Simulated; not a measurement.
**GeH₃− (triplet): one geometry, many settings**

Aim: run GeH₃− (triplet) at one geometry under a spread of methods and options, and see what each costs and gives.

Computed with an electronic-structure code, Gaussian basis. Level: the settings change from run to run.

28 further runs of the same task are left out: 6 for a known fault of the program, 11 that didn't finish, 11 set aside as unsound or not needed. Runs told in other sessions of the task aren't counted.

## Step 1: The geometry

The geometry is a PBE0/def2-TZVPD stationary point (not a proven minimum). No spin-orbit coupling is included. The filled d shell of Ge may be among the frozen orbitals whatever the setting's name suggests.

4 atoms, charge -1, spin multiplicity 3.

Atoms are counted from 1 here; the program's logs count them from 0.

Bond lengths: Ge1–H2 1.687 Å, Ge1–H3 1.687 Å, Ge1–H4 1.687 Å. Angles: H2–Ge1–H3 120.0°, H2–Ge1–H4 120.0°, H3–Ge1–H4 120.0°.

## Step 2: CCSD on ROHF/6-31G*

Contents of in.yaml:

```yaml
crystal:
  periodic: [false, false, false]
  atoms:
    - {symbol: Ge, position_ang: [0.000000, 0.000000, 0.000000]}
    - {symbol: H, position_ang: [1.685905, 0.046488, -0.006500]}
    - {symbol: H, position_ang: [-0.883179, 1.436779, 0.011900]}
    - {symbol: H, position_ang: [-0.802727, -1.483267, -0.005400]}
basis:
  gaussian: {orbitals: "6-31G*"}
total_charge: -1
magnetization: {spin_polarized: false, initial_magnetization: 2}
correlation: {method: ccsd, electrons: outside_noble_gas, diis_vectors: 4}
accuracy: high
```

Started as:

```sh
dft run in.yaml --threads 1 --pin off --events-out ev --progress --plain --max-ram 2393MiB
```

The log of the run:

```text
Functional definition: HF
  name "HF"
  cite "Fock, Z. Phys. 61, 126 (1930) doi:10.1007/BF01340294"
  parent pbe
  exchange = exact_x
  correlation = 0
727 factors; integrals over basis functions are off by at most 3.7e-9 eV
mean field evaluation 1: about -56508.2492 eV, gradient 1.1e1 eV
mean field evaluation 2: about -56508.2633 eV, gradient 1.1e1 eV
mean field evaluation 4: about -56508.8760 eV, gradient 1.2e0 eV
mean field evaluation 8: about -56508.8992 eV, gradient 8.2e-3 eV
mean field evaluation 16: about -56508.2492 eV, gradient 1.1e1 eV
mean field evaluation 32: about -56506.5295 eV, gradient 5.7e-1 eV
mean field evaluation 64: about -56506.0833 eV, gradient 2.1e0 eV
mean field evaluation 96: about -56506.5372 eV, gradient 6.5e-4 eV
mean field -56508.89923444 eV, -2076.6637437580 hartree, gradient 1.3e-8 eV, S^2 2.000000; 2 other end points of the search recorded, 0 dependent functions left out
determinant -56508.89923444 eV, -2076.6637437580 hartree, with singles and doubles -56511.85081662 eV, -2076.7722124026 hartree
determinant -56506.53718206 eV, -2076.5769399343 hartree, with singles and doubles -56509.74803151 eV, -2076.6949364752 hartree
determinant -56506.52427993 eV, -2076.5764657894 hartree, with singles and doubles -56509.75823045 eV, -2076.6953112790 hartree
14 core orbitals not correlated: weight in the atoms' cores, before any rotation towards them, 1.000 or more for the frozen orbitals, at most 0.000 for the correlated occupied ones
reference -56508.89923444 eV, -2076.6637437580 hartree; 5, 3 occupied and 22, 24 virtual orbitals, 727 factors
second order -2.13200667 eV of doubles, -0.08114608 eV of singles
cycle   1  -2.94983659 eV  change   -2.6e-2 eV  update   1.1e-2
cycle   2  -2.95338576 eV  change   -3.5e-3 eV  update   5.2e-3
cycle   3  -2.95478038 eV  change   -1.4e-3 eV  update   2.7e-3
cycle   4  -2.95475692 eV  change    2.3e-5 eV  update   1.0e-3
cycle   5  -2.95458295 eV  change    1.7e-4 eV  update   2.9e-4
cycle   6  -2.95454061 eV  change    4.2e-5 eV  update   8.4e-5
cycle   7  -2.95453049 eV  change    1.0e-5 eV  update   3.6e-5
cycle   8  -2.95452701 eV  change    3.5e-6 eV  update   2.0e-5
cycle   9  -2.95452720 eV  change   -1.9e-7 eV  update   1.2e-5
cycle  10  -2.95452717 eV  change    3.1e-8 eV  update   5.6e-6
cycle  11  -2.95452693 eV  change    2.4e-7 eV  update   2.5e-6
cycle  12  -2.95452668 eV  change    2.6e-7 eV  update   1.0e-6
cycle  13  -2.95452666 eV  change    1.6e-8 eV  update   3.2e-7
cycle  14  -2.95452668 eV  change   -1.9e-8 eV  update   1.5e-7
cycle  15  -2.95452667 eV  change    8.7e-9 eV  update   7.5e-8
cycle  16  -2.95452669 eV  change   -2.5e-8 eV  update   4.1e-8
cycle  17  -2.95452671 eV  change   -1.4e-8 eV  update   2.9e-8
cycle  18  -2.95452650 eV  change    2.0e-7 eV  update   6.2e-8
cycle  19  -2.95452646 eV  change    4.6e-8 eV  update   2.7e-8
cycle  20  -2.95452645 eV  change    3.9e-9 eV  update   1.2e-8
cycle  21  -2.95452646 eV  change   -4.1e-9 eV  update   5.7e-9
cycle  22  -2.95452646 eV  change   8.4e-10 eV  update   2.7e-9
cycle  23  -2.95452646 eV  change   3.9e-10 eV  update   1.1e-9
cycle  24  -2.95452646 eV  change  -7.3e-11 eV  update  3.7e-10
Total energy: -56511.85376090 eV, -2076.7723206026 hartree
```

Run time: 2 s. Hardware: 1 thread of Arm Neoverse V2, shared host.

From the report: correlation -2.9545 eV; T1 0.030; largest double amplitude 0.05.

## Step 3: BCCD/6-31G

in.yaml: that of step 2 with these lines changed.

```diff
@@ -8,6 +8,7 @@
 basis:
-  gaussian: {orbitals: "6-31G*"}
+  gaussian: {orbitals: 6-31G}
 total_charge: -1
 magnetization: {spin_polarized: false, initial_magnetization: 2}
-correlation: {method: ccsd, electrons: outside_noble_gas, diis_vectors: 4}
-accuracy: high
+hamiltonian: {xc: {name: PBE0}}
+correlation: {method: bccd, electrons: outside_noble_gas}
+output: {forces: true}
```

Launched as before.

The log of the run:

```text
Functional definition: PBE0
  name "PBE0"
  cite "Adamo & Barone, J. Chem. Phys. 110, 6158 (1999) doi:10.1063/1.478522"
  cite "Perdew, Burke & Ernzerhof, Phys. Rev. Lett. 77, 3865 (1996) doi:10.1103/PhysRevLett.77.3865"
  parent pbe
  parameter a = 0.25
  parameter kappa = 0.804
  parameter beta = 0.06672455060314922
  exchange = (1 - a)*pbe_x(kappa = kappa, mu = beta*pi^2/3) + a*exact_x
  correlation = pbe_c(beta = beta)
346 factors; integrals over basis functions are off by at most 5.7e-4 eV
mean field evaluation 1: about -56546.1327 eV, gradient 1.4e1 eV
mean field evaluation 2: about -56546.1476 eV, gradient 1.4e1 eV
mean field evaluation 4: about -56546.4808 eV, gradient 5.4e-1 eV
mean field evaluation 8: about -56546.4825 eV, gradient 1.8e-3 eV
mean field evaluation 16: about -56546.4825 eV, gradient 9.2e-6 eV
mean field -56546.48251425 eV, -2078.0449038162 hartree, gradient 9.2e-6 eV, S^2 2.000000; 0 other end points of the search recorded, 0 dependent functions left out
14 core orbitals not correlated: weight in the atoms' cores, before any rotation towards them, 0.998 or more for the frozen orbitals, at most 0.001 for the correlated occupied ones
reference -56507.01945598 eV, -2076.5946631739 hartree; 5, 3 occupied and 16, 18 virtual orbitals, 346 factors
second order -1.60476431 eV of doubles, -0.19710393 eV of singles
cycle   1  -2.13485488 eV  change   -3.4e-1 eV  update   5.6e-2
cycle   2  -2.30139136 eV  change   -1.7e-1 eV  update   2.5e-2
cycle   3  -2.31685774 eV  change   -1.5e-2 eV  update   7.7e-3
cycle   4  -2.31749117 eV  change   -6.3e-4 eV  update   2.3e-3
cycle   5  -2.31761975 eV  change   -1.3e-4 eV  update   1.1e-3
cycle   6  -2.31765963 eV  change   -4.0e-5 eV  update   4.3e-4
cycle   7  -2.31764764 eV  change    1.2e-5 eV  update   1.4e-4
cycle   8  -2.31760637 eV  change    4.1e-5 eV  update   5.5e-5
cycle   9  -2.31758911 eV  change    1.7e-5 eV  update   1.4e-5
cycle  10  -2.31758760 eV  change    1.5e-6 eV  update   3.9e-6
cycle  11  -2.31758628 eV  change    1.3e-6 eV  update   1.5e-6
cycle  12  -2.31758583 eV  change    4.5e-7 eV  update   5.3e-7
the calculation of the forces begins
Total energy: -56509.33704181 eV, -2076.6798328822 hartree
Atom 0 at     0.000000     0.000000     0.000000 Å, force    -0.000005    -0.000001     0.000000 eV/Å
Atom 1 at     1.685905     0.046488    -0.006500 Å, force     1.495533     0.041238    -0.005766 eV/Å
Atom 2 at    -0.883179     1.436779     0.011900 Å, force    -0.783448     1.274535     0.010556 eV/Å
Atom 3 at    -0.802727    -1.483267    -0.005400 Å, force    -0.712080    -1.315772    -0.004790 eV/Å
Dipole moment:     0.000000    -0.000000    -0.000000 e Å
```

Wall time 2.5 s (1 thread of Arm Neoverse V2, shared host).

From the report: correlation -2.3176 eV; largest double amplitude 0.07.

## Step 4: CCSD/6-31G*

in.yaml: that of step 3 with these lines changed.

```diff
@@ -8,7 +8,7 @@
 basis:
-  gaussian: {orbitals: 6-31G}
+  gaussian: {orbitals: "6-31G*"}
 total_charge: -1
 magnetization: {spin_polarized: false, initial_magnetization: 2}
-hamiltonian: {xc: {name: PBE0}}
-correlation: {method: bccd, electrons: outside_noble_gas}
-output: {forces: true}
+hamiltonian: {xc: {name: r2SCAN}, pseudopotentials: {relativity: none}}
+correlation: {method: ccsd, electrons: outside_noble_gas}
+scf: {lower_state_search: off}
```

Same command.

The log of the run:

```text
Functional definition: r2SCAN
  name "r2SCAN"
  cite "Furness, Kaplan, Ning, Perdew & Sun, J. Phys. Chem. Lett. 11, 8208 (2020) doi:10.1021/acs.jpclett.0c02405"
  cite "Furness, Kaplan, Ning, Perdew & Sun, J. Phys. Chem. Lett. 11, 9248 (2020) doi:10.1021/acs.jpclett.0c03077"
  parent r2scan
  parameter k0 = 0.174
  parameter k1 = 0.065
  parameter a1 = 4.9479
  exchange = r2scan_x(k0 = k0, k1 = k1, a1 = a1)
  correlation = r2scan_c
these checks for a lower state are left out or cut short: stability, starts, cluster_reference, orbital_swaps, neighbouring_geometries, increment
406 factors; integrals over basis functions are off by at most 5.8e-4 eV
mean field evaluation 1: about -56554.8766 eV, gradient 2.2e1 eV
mean field evaluation 2: about -56554.8784 eV, gradient 2.2e1 eV
mean field evaluation 4: about -56555.4618 eV, gradient 6.4e-1 eV
mean field evaluation 8: about -56555.4630 eV, gradient 2.4e-3 eV
mean field evaluation 16: about -56555.4630 eV, gradient 2.7e-6 eV
mean field -56555.46302749 eV, -2078.3749315906 hartree, gradient 2.7e-6 eV, S^2 2.000000; 0 other end points of the search recorded, 0 dependent functions left out
14 core orbitals not correlated: weight in the atoms' cores, before any rotation towards them, 0.999 or more for the frozen orbitals, at most 0.000 for the correlated occupied ones
reference -56508.36084314 eV, -2076.6439582426 hartree; 5, 3 occupied and 22, 24 virtual orbitals, 406 factors
second order -2.36374221 eV of doubles, -0.28359385 eV of singles
cycle   1  -3.01580393 eV  change   -3.7e-1 eV  update   5.8e-2
cycle   2  -3.19446397 eV  change   -1.8e-1 eV  update   2.4e-2
cycle   3  -3.20536901 eV  change   -1.1e-2 eV  update   6.8e-3
cycle   4  -3.20566676 eV  change   -3.0e-4 eV  update   2.0e-3
cycle   5  -3.20547375 eV  change    1.9e-4 eV  update   5.5e-4
cycle   6  -3.20550266 eV  change   -2.9e-5 eV  update   1.7e-4
cycle   7  -3.20555943 eV  change   -5.7e-5 eV  update   6.9e-5
cycle   8  -3.20556696 eV  change   -7.5e-6 eV  update   2.6e-5
cycle   9  -3.20555715 eV  change    9.8e-6 eV  update   1.2e-5
cycle  10  -3.20556113 eV  change   -4.0e-6 eV  update   4.3e-6
Total energy: -56511.56640427 eV, -2076.7617604415 hartree
Checks for a lower state left out: stability, starts, cluster_reference, orbital_swaps, neighbouring_geometries, increment
```

It took 1.8 s on 1 thread of Arm Neoverse V2, shared host.

From the report: correlation -3.2056 eV; T1 0.023; largest double amplitude 0.05. The orbitals are Kohn-Sham ones, so correlation energy and T1 don't compare with those on Hartree-Fock orbitals.

## Step 5: BCCD(T) on UHF/aug-cc-pVDZ

Contents of in.yaml:

```yaml
crystal:
  periodic: [false, false, false]
  atoms:
    - {symbol: Ge, position_ang: [0.000000, 0.000000, 0.000000]}
    - {symbol: H, position_ang: [1.685905, 0.046488, -0.006500]}
    - {symbol: H, position_ang: [-0.883179, 1.436779, 0.011900]}
    - {symbol: H, position_ang: [-0.802727, -1.483267, -0.005400]}
basis:
  gaussian: {orbitals: aug-cc-pVDZ}
total_charge: -1
magnetization: {spin_polarized: true, initial_magnetization: 2}
correlation: {method: bccd_t, electrons: outside_noble_gas}
scf: {lower_state_search: off}
output: {forces: true}
```

Same command.

The log of the run:

```text
Functional definition: HF
  name "HF"
  cite "Fock, Z. Phys. 61, 126 (1930) doi:10.1007/BF01340294"
  parent pbe
  exchange = exact_x
  correlation = 0
these checks for a lower state are left out or cut short: starts, cluster_reference, orbital_swaps, neighbouring_geometries, increment
659 factors; integrals over basis functions are off by at most 7.5e-4 eV
mean field evaluation 1: about -56516.1047 eV, gradient 9.4e0 eV
mean field evaluation 2: about -56516.1049 eV, gradient 9.4e0 eV
mean field evaluation 4: about -56517.2606 eV, gradient 1.5e0 eV
mean field evaluation 8: about -56517.3364 eV, gradient 8.9e-2 eV
mean field -56517.33658888 eV, -2076.9738108148 hartree, gradient 2.6e-6 eV, S^2 2.018650; 0 other end points of the search recorded, 0 dependent functions left out
14 core orbitals not correlated: weight in the atoms' cores, before any rotation towards them, 1.000 or more for the frozen orbitals, at most 0.000 for the correlated occupied ones
reference -56517.33658888 eV, -2076.9738108148 hartree; 5, 3 occupied and 44, 46 virtual orbitals, 659 factors
second order -3.08663921 eV of doubles, -0.00000000 eV of singles
cycle   1  -3.65747410 eV  change   -5.7e-1 eV  update   7.0e-2
cycle   2  -3.87519898 eV  change   -2.2e-1 eV  update   2.9e-2
cycle   3  -3.88634591 eV  change   -1.1e-2 eV  update   1.0e-2
cycle   4  -3.88109967 eV  change    5.2e-3 eV  update   4.2e-3
cycle   5  -3.88004675 eV  change    1.1e-3 eV  update   2.2e-3
cycle   6  -3.87947946 eV  change    5.7e-4 eV  update   1.2e-3
cycle   7  -3.87999369 eV  change   -5.1e-4 eV  update   5.5e-4
cycle   8  -3.87989186 eV  change    1.0e-4 eV  update   1.9e-4
cycle   9  -3.87982780 eV  change    6.4e-5 eV  update   6.4e-5
cycle  10  -3.87985965 eV  change   -3.2e-5 eV  update   1.8e-5
cycle  11  -3.87985896 eV  change    6.9e-7 eV  update   6.1e-6
cycle  12  -3.87985808 eV  change    8.8e-7 eV  update   2.2e-6
cycle  13  -3.87985589 eV  change    2.2e-6 eV  update   7.7e-7
cycle  14  -3.87985602 eV  change   -1.3e-7 eV  update   2.2e-7
perturbative correction -0.13344018 eV, -0.0049038362 hartree
the calculation of the forces begins
Total energy: -56521.34988508 eV, -2077.1212967298 hartree
Atom 0 at     0.000000     0.000000     0.000000 Å, force    -0.000006    -0.000000     0.000000 eV/Å
Atom 1 at     1.685905     0.046488    -0.006500 Å, force    -0.525502    -0.014490     0.002026 eV/Å
Atom 2 at    -0.883179     1.436779     0.011900 Å, force     0.275292    -0.447852    -0.003709 eV/Å
Atom 3 at    -0.802727    -1.483267    -0.005400 Å, force     0.250215     0.462342     0.001683 eV/Å
Dipole moment:     0.000000     0.000000    -0.000000 e Å
Checks for a lower state left out: starts, cluster_reference, orbital_swaps, neighbouring_geometries, increment
```

It took 8 s on 1 thread of Arm Neoverse V2, shared host; peak memory 0.32 GiB.

From the report: ⟨S²⟩ of the determinant 2.019 (pure triplet: 2.00); correlation -4.0133 eV; largest double amplitude 0.04.

## Step 6: MP2 on ROHF/6-31G*

Contents of in.yaml:

```yaml
crystal:
  periodic: [false, false, false]
  atoms:
    - {symbol: Ge, position_ang: [0.000000, 0.000000, 0.000000]}
    - {symbol: H, position_ang: [1.685905, 0.046488, -0.006500]}
    - {symbol: H, position_ang: [-0.883179, 1.436779, 0.011900]}
    - {symbol: H, position_ang: [-0.802727, -1.483267, -0.005400]}
basis:
  gaussian: {orbitals: "6-31G*"}
total_charge: -1
magnetization: {spin_polarized: false, initial_magnetization: 2}
correlation: {method: mp2, electrons: outside_noble_gas}
accuracy: high
scf: {lower_state_search: off}
```

Same command.

The log of the run:

```text
Functional definition: HF
  name "HF"
  cite "Fock, Z. Phys. 61, 126 (1930) doi:10.1007/BF01340294"
  parent pbe
  exchange = exact_x
  correlation = 0
these checks for a lower state are left out or cut short: stability, starts, cluster_reference, orbital_swaps, neighbouring_geometries, increment
727 factors; integrals over basis functions are off by at most 3.7e-9 eV
mean field evaluation 1: about -56508.2492 eV, gradient 1.1e1 eV
mean field evaluation 2: about -56508.2633 eV, gradient 1.1e1 eV
mean field evaluation 4: about -56508.8760 eV, gradient 1.2e0 eV
mean field evaluation 8: about -56508.8992 eV, gradient 8.2e-3 eV
mean field evaluation 16: about -56508.8992 eV, gradient 1.3e-8 eV
mean field -56508.89923444 eV, -2076.6637437580 hartree, gradient 1.3e-8 eV, S^2 2.000000; 0 other end points of the search recorded, 0 dependent functions left out
14 core orbitals not correlated: weight in the atoms' cores, before any rotation towards them, 1.000 or more for the frozen orbitals, at most 0.000 for the correlated occupied ones
reference -56508.89923444 eV, -2076.6637437580 hartree; 5, 3 occupied and 22, 24 virtual orbitals, 727 factors
second order -2.13200667 eV of doubles, -0.08114608 eV of singles
Total energy: -56511.11238719 eV, -2076.7450756216 hartree
Checks for a lower state left out: stability, starts, cluster_reference, orbital_swaps, neighbouring_geometries, increment
```

Wall time 0.6 s (1 thread of Arm Neoverse V2, shared host).

## Step 7: CASCI(8,6)/def2-mTZVP

in.yaml: that of step 6 with these lines changed.

```diff
@@ -8,7 +8,5 @@
 basis:
-  gaussian: {orbitals: "6-31G*"}
+  gaussian: {orbitals: def2-mTZVP}
 total_charge: -1
 magnetization: {spin_polarized: false, initial_magnetization: 2}
-correlation: {method: mp2, electrons: outside_noble_gas}
-accuracy: high
-scf: {lower_state_search: off}
+correlation: {active_space: {window: {electrons: 8, orbitals: 6}, fixed_orbitals: true, states: [{multiplicity: 3, weights: [1, 0.5, 1]}]}}
```

Same command.

The log of the run:

```text
Functional definition: HF
  name "HF"
  cite "Fock, Z. Phys. 61, 126 (1930) doi:10.1007/BF01340294"
  parent pbe
  exchange = exact_x
  correlation = 0
716 factors; integrals over basis functions are off by at most 1.8e-7 eV
mean field evaluation 1: about -56516.4901 eV, gradient 1.3e1 eV
mean field evaluation 2: about -56516.4909 eV, gradient 1.3e1 eV
mean field evaluation 4: about -56517.2527 eV, gradient 1.4e0 eV
mean field evaluation 8: about -56517.2720 eV, gradient 2.3e-3 eV
a density is far from that of the atoms, so the factors are made again for it
741 factors; integrals over basis functions are off by at most 1.5e-7 eV
mean field evaluation 16: about -56517.1539 eV, gradient 9.1e0 eV
mean field -56517.27195358 eV, -2076.9714355111 hartree, gradient 2.3e-6 eV, S^2 2.000000; 1 other end points of the search recorded, 0 dependent functions left out
reference -56517.27195358 eV, -2076.9714355111 hartree; 19, 17 occupied and 26, 28 virtual orbitals, 741 factors
state -56517.41605912 eV, -2076.9767312921 hartree
state -56514.88751867 eV, -2076.8838091444 hartree
state -56512.43161104 eV, -2076.7935562039 hartree
WARN: the results are in doubt because the space or a class takes a part of the degenerate orbitals at 9.8518 eV
Total energy: -56514.91657180 eV, -2076.8848768273 hartree
In doubt: the space or a class takes a part of the degenerate orbitals at 9.8518 eV
```

It took 0.87 s on 1 thread of Arm Neoverse V2, shared host.

From the report: 56 determinants; active occupations (of the averaged states) 2.00, 1.99, 1.99, 0.81, 0.62, 0.60. The program marks this result as in doubt; its last lines say why.

## Step 8: HF (ROHF)/aug-cc-pVDZ

in.yaml: that of step 7 with these lines changed.

```diff
@@ -8,5 +8,7 @@
 basis:
-  gaussian: {orbitals: def2-mTZVP}
+  gaussian: {orbitals: aug-cc-pVDZ}
 total_charge: -1
 magnetization: {spin_polarized: false, initial_magnetization: 2}
-correlation: {active_space: {window: {electrons: 8, orbitals: 6}, fixed_orbitals: true, states: [{multiplicity: 3, weights: [1, 0.5, 1]}]}}
+hamiltonian: {xc: hf}
+scf: {lower_state_search: light}
+output: {orbitals: {seedname: orbitals}}
```

Launched as before.

The log of the run:

```text
Functional definition: HF
  name "HF"
  cite "Fock, Z. Phys. 61, 126 (1930) doi:10.1007/BF01340294"
  parent pbe
  exchange = exact_x
  correlation = 0
659 factors; integrals over basis functions are off by at most 7.5e-4 eV
mean field evaluation 1: about -56515.4043 eV, gradient 1.6e1 eV
mean field evaluation 2: about -56515.4037 eV, gradient 1.6e1 eV
mean field evaluation 4: about -56517.1878 eV, gradient 1.2e0 eV
mean field evaluation 8: about -56517.2143 eV, gradient 3.8e-4 eV
mean field evaluation 16: about -56517.1481 eV, gradient 8.8e-1 eV
mean field evaluation 32: about -56517.2098 eV, gradient 2.6e-1 eV
mean field evaluation 64: about -56516.3080 eV, gradient 1.5e0 eV
mean field -56517.21430193 eV, -2076.9693168523 hartree, gradient 9.4e-6 eV, S^2 2.000000; 2 other end points of the search recorded, 0 dependent functions left out
reference -56517.21430193 eV, -2076.9693168523 hartree; 19, 17 occupied and 44, 46 virtual orbitals, 659 factors
Total energy: -56517.21430193 eV, -2076.9693168523 hartree
```

Wall time 1.7 s (1 thread of Arm Neoverse V2, shared host).

[end of part 1 of 2]
